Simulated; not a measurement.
**H2Br (doublet): the correlation ladder at distance Br1–H2 along a hydrogen transfer = 1.617 Å, cc-pVDZ**

How much of the correlation energy of H2Br (doublet) does each wave-function method recover here?

The runs use an electronic-structure code, Gaussian basis; cc-pVDZ, core rule «outside noble gas», up to 14 orbitals frozen.

Plan: UHF; CCSD(T) on ROHF; CCSD(T) on UHF; BCCD(T) on ROHF; CISD; CCSDT(Q) on ROHF; CCSDT(Q) on UHF; CASSCF and NEVPT2, 3 electrons in 3 orbitals; CASSCF and MRCISD+Q, 9 electrons in 6 orbitals; CASSCF and NEVPT2, 9 electrons in 6 orbitals.

6 further runs of the same task are left out: 6 set aside as unsound or not needed.

### Step 1. The geometry

The geometry derives from fragments relaxed apart (PBE0/def2-TZVP) and kept rigid, so it is no stationary point. A hydrogen atom is moved between rigid fragments. No spin-orbit coupling is included. The filled d shell of Br may be among the frozen orbitals whatever the setting's name suggests; the logs give the count.

3 atoms, charge 0, spin multiplicity 2.

Atoms are counted from 1 here; the program's logs count them from 0.

Bond lengths: Br1–H2 1.617 Å, H2–H3 0.823 Å. Angles: Br1–H2–H3 180.0°.

In the tables R marks a restricted open-shell determinant and U an unrestricted one; 'valence' is the active space of 9 electrons in 6 orbitals; 'pair' is the active space of 3 electrons in 3 orbitals; energies count from the table's Hartree-Fock row.

### Step 2. UHF

Contents of in.yaml:

```yaml
crystal:
  periodic: [false, false, false]
  atoms:
    - {symbol: Br, position_ang: [0.000000, 0.000000, -1.352333]}
    - {symbol: H, position_ang: [0.000000, 0.000000, 0.264667]}
    - {symbol: H, position_ang: [0.000000, 0.000000, 1.087667]}
basis:
  gaussian: {orbitals: cc-pVDZ}
magnetization: {spin_polarized: true, initial_magnetization: 1}
hamiltonian: {xc: hf}
output: {orbitals: {seedname: orbitals}}
```

The run is started by

```bash
$ dft run in.yaml --threads 1 --pin off --events-out ev --progress --plain --max-ram 2560MiB --backend cpu
```

Standard output:

```text
Functional definition: HF
  name "HF"
  cite "Fock, Z. Phys. 61, 126 (1930) doi:10.1007/BF01340294"
  parent pbe
  exchange = exact_x
  correlation = 0
401 factors; integrals over basis functions are off by at most 1.2e-3 eV
mean field evaluation 1: about -70026.8085 eV, gradient 7.2e0 eV
mean field evaluation 2: about -70026.8087 eV, gradient 7.2e0 eV
mean field evaluation 4: about -70027.3861 eV, gradient 1.2e0 eV
mean field evaluation 8: about -70027.4073 eV, gradient 2.7e-2 eV
mean field -70027.40736043 eV, -2573.4597542144 hartree, gradient 3.8e-5 eV, S^2 0.779928; 0 other end points of the search recorded, 0 dependent functions left out
reference -70027.40736043 eV, -2573.4597542144 hartree; 19, 18 occupied and 18, 19 virtual orbitals, 401 factors
Total energy: -70027.40736043 eV, -2573.4597542144 hartree
```

It took 0.36 s on 1 thread of AMD EPYC 7R13, shared host.

From the report: ⟨S²⟩ of the determinant 0.780 (pure doublet: 0.75).

### Step 3. CCSD(T) on ROHF

Edit in.yaml of step 2 so:

```diff
@@ -8,4 +8,3 @@
   gaussian: {orbitals: cc-pVDZ}
-magnetization: {spin_polarized: true, initial_magnetization: 1}
-hamiltonian: {xc: hf}
-output: {orbitals: {seedname: orbitals}}
+magnetization: {spin_polarized: false, initial_magnetization: 1}
+correlation: {method: ccsd_t, electrons: outside_noble_gas}
```

The command is unchanged.

Standard output:

```text
Functional definition: HF
  name "HF"
  cite "Fock, Z. Phys. 61, 126 (1930) doi:10.1007/BF01340294"
  parent pbe
  exchange = exact_x
  correlation = 0
401 factors; integrals over basis functions are off by at most 1.2e-3 eV
mean field evaluation 1: about -70026.7506 eV, gradient 7.9e0 eV
mean field evaluation 2: about -70026.7507 eV, gradient 7.9e0 eV
mean field evaluation 4: about -70027.1508 eV, gradient 8.3e-1 eV
mean field evaluation 8: about -70027.1671 eV, gradient 6.5e-3 eV
mean field evaluation 16: about -70027.1649 eV, gradient 2.3e-1 eV
mean field evaluation 32: about -70025.9147 eV, gradient 6.0e-4 eV
mean field -70027.16706266 eV, -2573.4509234340 hartree, gradient 8.1e-6 eV, S^2 0.750000; 3 other end points of the search recorded, 0 dependent functions left out
determinant -70027.16706266 eV, -2573.4509234340 hartree, with singles and doubles -70031.54398771 eV, -2573.6117724630 hartree
determinant -70025.91465926 eV, -2573.4048984582 hartree, with singles and doubles -70030.11806141 eV, -2573.5593706380 hartree
14 core orbitals not correlated: weight in the atoms' cores, before any rotation towards them, 1.000 or more for the frozen orbitals, at most 0.000 for the correlated occupied ones
reference -70027.16706266 eV, -2573.4509234340 hartree; 5, 4 occupied and 18, 19 virtual orbitals, 401 factors
second order -3.71523582 eV of doubles, -0.11991650 eV of singles
cycle   1  -4.37693421 eV  change   -9.2e-6 eV  update   1.9e-4
cycle   2  -4.37693812 eV  change   -3.9e-6 eV  update   1.0e-4
cycle   3  -4.37692676 eV  change    1.1e-5 eV  update   3.3e-5
cycle   4  -4.37692162 eV  change    5.1e-6 eV  update   1.4e-5
cycle   5  -4.37693238 eV  change   -1.1e-5 eV  update   2.8e-6
cycle   6  -4.37693423 eV  change   -1.9e-6 eV  update   8.0e-7
perturbative correction -0.05913255 eV, -0.0021730811 hartree
Total energy: -70031.60312944 eV, -2573.6139458813 hartree
```

Run time: 1.1 s. Hardware: 1 thread of AMD EPYC 7R13, shared host.

From the report: correlation -4.4361 eV; T1 0.020; largest double amplitude 0.06.

### Step 4. CCSD(T) on UHF

Edit in.yaml of step 3 so:

```diff
@@ -8,3 +8,3 @@
   gaussian: {orbitals: cc-pVDZ}
-magnetization: {spin_polarized: false, initial_magnetization: 1}
+magnetization: {spin_polarized: true, initial_magnetization: 1}
 correlation: {method: ccsd_t, electrons: outside_noble_gas}
```

Same command.

Standard output:

```text
Functional definition: HF
  name "HF"
  cite "Fock, Z. Phys. 61, 126 (1930) doi:10.1007/BF01340294"
  parent pbe
  exchange = exact_x
  correlation = 0
401 factors; integrals over basis functions are off by at most 1.2e-3 eV
mean field evaluation 1: about -70026.8085 eV, gradient 7.2e0 eV
mean field evaluation 2: about -70026.8087 eV, gradient 7.2e0 eV
mean field evaluation 4: about -70027.3861 eV, gradient 1.2e0 eV
mean field evaluation 8: about -70027.4073 eV, gradient 2.7e-2 eV
mean field evaluation 16: about -70027.4044 eV, gradient 3.9e-1 eV
mean field evaluation 32: about -70025.9831 eV, gradient 2.0e0 eV
mean field -70027.40736043 eV, -2573.4597542144 hartree, gradient 2.4e-6 eV, S^2 0.779927; 1 other end points of the search recorded, 0 dependent functions left out
determinant -70027.40736043 eV, -2573.4597542144 hartree, with singles and doubles -70031.54836332 eV, -2573.6119332635 hartree
determinant -70026.01370247 eV, -2573.4085382291 hartree, with singles and doubles -70030.12234272 eV, -2573.5595279731 hartree
14 core orbitals not correlated: weight in the atoms' cores, before any rotation towards them, 1.000 or more for the frozen orbitals, at most 0.000 for the correlated occupied ones
reference -70027.40736043 eV, -2573.4597542144 hartree; 5, 4 occupied and 18, 19 virtual orbitals, 401 factors
second order -3.56650737 eV of doubles, -0.00000000 eV of singles
cycle   1  -4.14103210 eV  change   -2.9e-5 eV  update   8.1e-5
cycle   2  -4.14103775 eV  change   -5.7e-6 eV  update   3.8e-5
cycle   3  -4.14103561 eV  change    2.1e-6 eV  update   1.0e-5
perturbative correction -0.05558076 eV, -0.0020425551 hartree
Total energy: -70031.60397679 eV, -2573.6139770211 hartree
```

It took 1.6 s on 1 thread of AMD EPYC 7R13, shared host.

From the report: ⟨S²⟩ of the determinant 0.780 (pure doublet: 0.75); correlation -4.1966 eV; T1 0.011; largest double amplitude 0.06.

### Step 5. BCCD(T) on ROHF

Edit in.yaml of step 4 so:

```diff
@@ -8,3 +8,3 @@
   gaussian: {orbitals: cc-pVDZ}
-magnetization: {spin_polarized: true, initial_magnetization: 1}
-correlation: {method: ccsd_t, electrons: outside_noble_gas}
+magnetization: {spin_polarized: false, initial_magnetization: 1}
+correlation: {method: bccd_t, electrons: outside_noble_gas}
```

The command is unchanged.

Standard output:

```text
Functional definition: HF
  name "HF"
  cite "Fock, Z. Phys. 61, 126 (1930) doi:10.1007/BF01340294"
  parent pbe
  exchange = exact_x
  correlation = 0
401 factors; integrals over basis functions are off by at most 1.2e-3 eV
mean field evaluation 1: about -70026.7506 eV, gradient 7.9e0 eV
mean field evaluation 2: about -70026.7507 eV, gradient 7.9e0 eV
mean field evaluation 4: about -70027.1508 eV, gradient 8.3e-1 eV
mean field evaluation 8: about -70027.1671 eV, gradient 6.5e-3 eV
mean field evaluation 16: about -70027.1649 eV, gradient 2.3e-1 eV
mean field evaluation 32: about -70025.9147 eV, gradient 6.0e-4 eV
mean field -70027.16706266 eV, -2573.4509234340 hartree, gradient 8.1e-6 eV, S^2 0.750000; 3 other end points of the search recorded, 0 dependent functions left out
determinant -70027.16706266 eV, -2573.4509234340 hartree, with singles and doubles -70031.54398771 eV, -2573.6117724630 hartree
determinant -70025.91465926 eV, -2573.4048984582 hartree, with singles and doubles -70030.11806141 eV, -2573.5593706380 hartree
14 core orbitals not correlated: weight in the atoms' cores, before any rotation towards them, 1.000 or more for the frozen orbitals, at most 0.000 for the correlated occupied ones
reference -70027.16706266 eV, -2573.4509234340 hartree; 5, 4 occupied and 18, 19 virtual orbitals, 401 factors
second order -3.71523582 eV of doubles, -0.11991650 eV of singles
cycle   1  -4.38050828 eV  change   -3.6e-3 eV  update   3.6e-3
cycle   2  -4.37873840 eV  change    1.8e-3 eV  update   1.9e-3
cycle   3  -4.37787060 eV  change    8.7e-4 eV  update   7.5e-4
cycle   4  -4.37768368 eV  change    1.9e-4 eV  update   3.0e-4
cycle   5  -4.37769101 eV  change   -7.3e-6 eV  update   9.3e-5
cycle   6  -4.37771525 eV  change   -2.4e-5 eV  update   3.7e-5
cycle   7  -4.37772673 eV  change   -1.1e-5 eV  update   9.8e-6
cycle   8  -4.37772903 eV  change   -2.3e-6 eV  update   2.0e-6
perturbative correction -0.05809066 eV, -0.0021347922 hartree
Total energy: -70031.60288235 eV, -2573.6139368008 hartree
```

Run time: 1.8 s. Hardware: 1 thread of AMD EPYC 7R13, shared host.

From the report: correlation -4.4358 eV; largest double amplitude 0.06.

### Step 6. CISD

Edit in.yaml of step 5 so:

```diff
@@ -9,2 +9,2 @@
 magnetization: {spin_polarized: false, initial_magnetization: 1}
-correlation: {method: bccd_t, electrons: outside_noble_gas}
+correlation: {active_space: {ras: {orbitals: [4, 1, 18], electrons: 9, max_holes: 2, max_particles: 2}, fixed_orbitals: true}}
```

The command is unchanged.

Standard output:

```text
Functional definition: HF
  name "HF"
  cite "Fock, Z. Phys. 61, 126 (1930) doi:10.1007/BF01340294"
  parent pbe
  exchange = exact_x
  correlation = 0
401 factors; integrals over basis functions are off by at most 1.2e-3 eV
mean field evaluation 1: about -70026.7506 eV, gradient 7.9e0 eV
mean field evaluation 2: about -70026.7507 eV, gradient 7.9e0 eV
mean field evaluation 4: about -70027.1508 eV, gradient 8.3e-1 eV
mean field evaluation 8: about -70027.1671 eV, gradient 6.5e-3 eV
mean field evaluation 16: about -70027.0477 eV, gradient 1.5e0 eV
mean field -70027.16706266 eV, -2573.4509234340 hartree, gradient 8.1e-6 eV, S^2 0.750000; 2 other end points of the search recorded, 0 dependent functions left out
reference -70027.16706266 eV, -2573.4509234340 hartree; 19, 18 occupied and 18, 19 virtual orbitals, 401 factors
state -70031.34106787 eV, -2573.6043152962 hartree
Total energy: -70031.34106787 eV, -2573.6043152962 hartree
```

Run time: 1.4 s. Hardware: 1 thread of AMD EPYC 7R13, shared host.

From the report: 3,800 determinants.

### Step 7. CCSDT(Q) on ROHF

Edit in.yaml of step 6 so:

```diff
@@ -9,2 +9,2 @@
 magnetization: {spin_polarized: false, initial_magnetization: 1}
-correlation: {active_space: {ras: {orbitals: [4, 1, 18], electrons: 9, max_holes: 2, max_particles: 2}, fixed_orbitals: true}}
+correlation: {method: ccsdt_q, electrons: outside_noble_gas}
```

Launched as before.

Standard output:

```text
Functional definition: HF
  name "HF"
  cite "Fock, Z. Phys. 61, 126 (1930) doi:10.1007/BF01340294"
  parent pbe
  exchange = exact_x
  correlation = 0
652 factors; integrals over basis functions are off by at most 9.7e-8 eV
mean field evaluation 1: about -70026.7503 eV, gradient 7.9e0 eV
mean field evaluation 2: about -70026.7507 eV, gradient 7.9e0 eV
mean field evaluation 4: about -70027.1509 eV, gradient 8.3e-1 eV
mean field evaluation 8: about -70027.1671 eV, gradient 6.5e-3 eV
mean field evaluation 16: about -70027.1503 eV, gradient 8.3e-1 eV
mean field evaluation 32: about -70025.9147 eV, gradient 3.0e-3 eV
mean field -70027.16708013 eV, -2573.4509240761 hartree, gradient 2.9e-6 eV, S^2 0.750000; 3 other end points of the search recorded, 0 dependent functions left out
determinant -70027.16708013 eV, -2573.4509240761 hartree, with singles and doubles -70031.54399834 eV, -2573.6117728535 hartree
determinant -70025.91467459 eV, -2573.4048990215 hartree, with singles and doubles -70030.11806839 eV, -2573.5593708944 hartree
14 core orbitals not correlated: weight in the atoms' cores, before any rotation towards them, 1.000 or more for the frozen orbitals, at most 0.000 for the correlated occupied ones
reference -70027.16708013 eV, -2573.4509240761 hartree; 5, 4 occupied and 18, 19 virtual orbitals, 652 factors
second order -3.71523909 eV of doubles, -0.11991652 eV of singles
cycle   1  -4.24741633 eV  change   -4.1e-1 eV  update   4.6e-2
cycle   2  -4.42968855 eV  change   -1.8e-1 eV  update   1.8e-2
cycle   3  -4.44541737 eV  change   -1.6e-2 eV  update   6.6e-3
cycle   4  -4.44506491 eV  change    3.5e-4 eV  update   3.2e-3
cycle   5  -4.44452295 eV  change    5.4e-4 eV  update   1.2e-3
cycle   6  -4.44444161 eV  change    8.1e-5 eV  update   4.1e-4
cycle   7  -4.44442877 eV  change    1.3e-5 eV  update   1.1e-4
cycle   8  -4.44442488 eV  change    3.9e-6 eV  update   4.2e-5
cycle   9  -4.44440651 eV  change    1.8e-5 eV  update   1.6e-5
cycle  10  -4.44440057 eV  change    5.9e-6 eV  update   4.6e-6
cycle  11  -4.44440180 eV  change   -1.2e-6 eV  update   1.5e-6
cycle  12  -4.44440208 eV  change   -2.9e-7 eV  update   5.6e-7
perturbative correction -0.00565854 eV, -0.0002079476 hartree
Total energy: -70031.61714075 eV, -2573.6144607876 hartree
```

It took 8.5 s on 1 thread of AMD EPYC 7R13, shared host.

From the report: correlation -4.4501 eV; T1 0.020; largest double amplitude 0.07.

(Part 1 of 2 ends here.)
